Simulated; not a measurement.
# Ge (Cmcm): scan of one input key

A script is to give a scan of one input key; the system is Ge (Cmcm).

All numbers are computed with the Python package of the program. Level of theory: DFT PBEsol, plane waves, PAW.

### Step 1. Starting point

It takes space group Cmcm (No. 63, orthorhombic). Conventional cell: a = 2.976 Å, b = 5.189 Å, c = 4.728 Å, α = 90.00°, β = 90.00°, γ = 90.00°. Ge (site symmetry m2m) has 12 Ge at 2.92 to 2.99 Å as nearest neighbours.

The script holds or builds the structure itself.

### Step 2. The script

ge.py

```python
# -*- coding: utf-8 -*-
"""Editing single keys of the input for Ge."""

import dft as az
from pymatgen.core import Lattice, Structure
from pymatgen.io.ase import AseAtomsAdaptor

CUTOFF_EV = 550
KSPACING = 0.29
FILLING = "Methfessel-Paxton"

pmg_structure = Structure(
    Lattice([(1.488053, -2.59469, 0.0), (1.488053, 2.59469, 0.0), (0.0, 0.0, 4.727596)]),
    ["Ge", "Ge"],
    [
        (0.666553, 0.333447, 0.25),
        (0.333447, 0.666553, 0.75),
    ],
)
xtal = az.Crystal.from_ase(AseAtomsAdaptor.get_atoms(pmg_structure))

calc = (
    xtal.calculation()
    .functional(az.Functional.PBESOL)
    .basis(CUTOFF_EV)
    .kpoints(spacing=KSPACING)
    .occupations(FILLING, width=100 * az.meV)
    .band_table()
)
typed = calc.input()
rows = []
for value in [4, 6, 9]:
    edited = typed.set(az.key.basis.ecutrho_ratio, value)
    report = az.Session.from_dict(edited).plan().execute().report
    rows.append((value, report["free_energy_ev"], report["n_iterations"], len(report["eigenvalues_ev"][0]) if "eigenvalues_ev" in report else 0))
for row in rows:
    print("; ".join(f"{name} = {round(v, 4) if isinstance(v, float) else v}" for name, v in zip(["density ratio", "F eV", "iterations", "bands listed"], row)))
```

### Step 3. The run

Started as:

```console
python ge.py
```

What it wrote:

```text
density ratio = 4; F eV = -8506.4403; iterations = 5; bands listed = 18
density ratio = 6; F eV = -8506.4403; iterations = 5; bands listed = 18
density ratio = 9; F eV = -8506.4403; iterations = 5; bands listed = 18
```

Wall time 8.6 s (1 thread of Arm Neoverse V1, shared host); peak memory 0.5 GiB.

Lines on the test bed's own set-up are left out of the output.

A comment line of the script is reworded here; the code is as run.

### Step 4. The engine's runs

The 3 runs, in the order started:

```csv
run,basis.ecutrho_ratio,energy from run 3 (meV/atom),SCF cycles,CPU time (s)
1,4,0.00,5,2.5
2,6,0.00,5,2.4
3,9,0.00,5,2.4
```

Energies are free energies F = E - TS of the smeared occupations. 

### Step 5. Outcome

| quantity | value |
| --- | --- |
| runs compared | 3 |
| last run but one, from the last | +0.00 meV/atom |
| within 5 meV/atom of the last run from | 4 |

**Reading.** From basis.ecutrho_ratio 4 on, the energy stays within 1 meV/atom of the last run. For a metal this k-point mesh is coarse: on a finer one energies can move by several to tens of meV an atom and pressures by half a GPa or more, differences at one mesh by less. Within a few hundredths of an angstrom the cell has the higher group P6_3/mmc; the lower one is a small distortion. This isn't the structure that Ge takes at ambient conditions. 
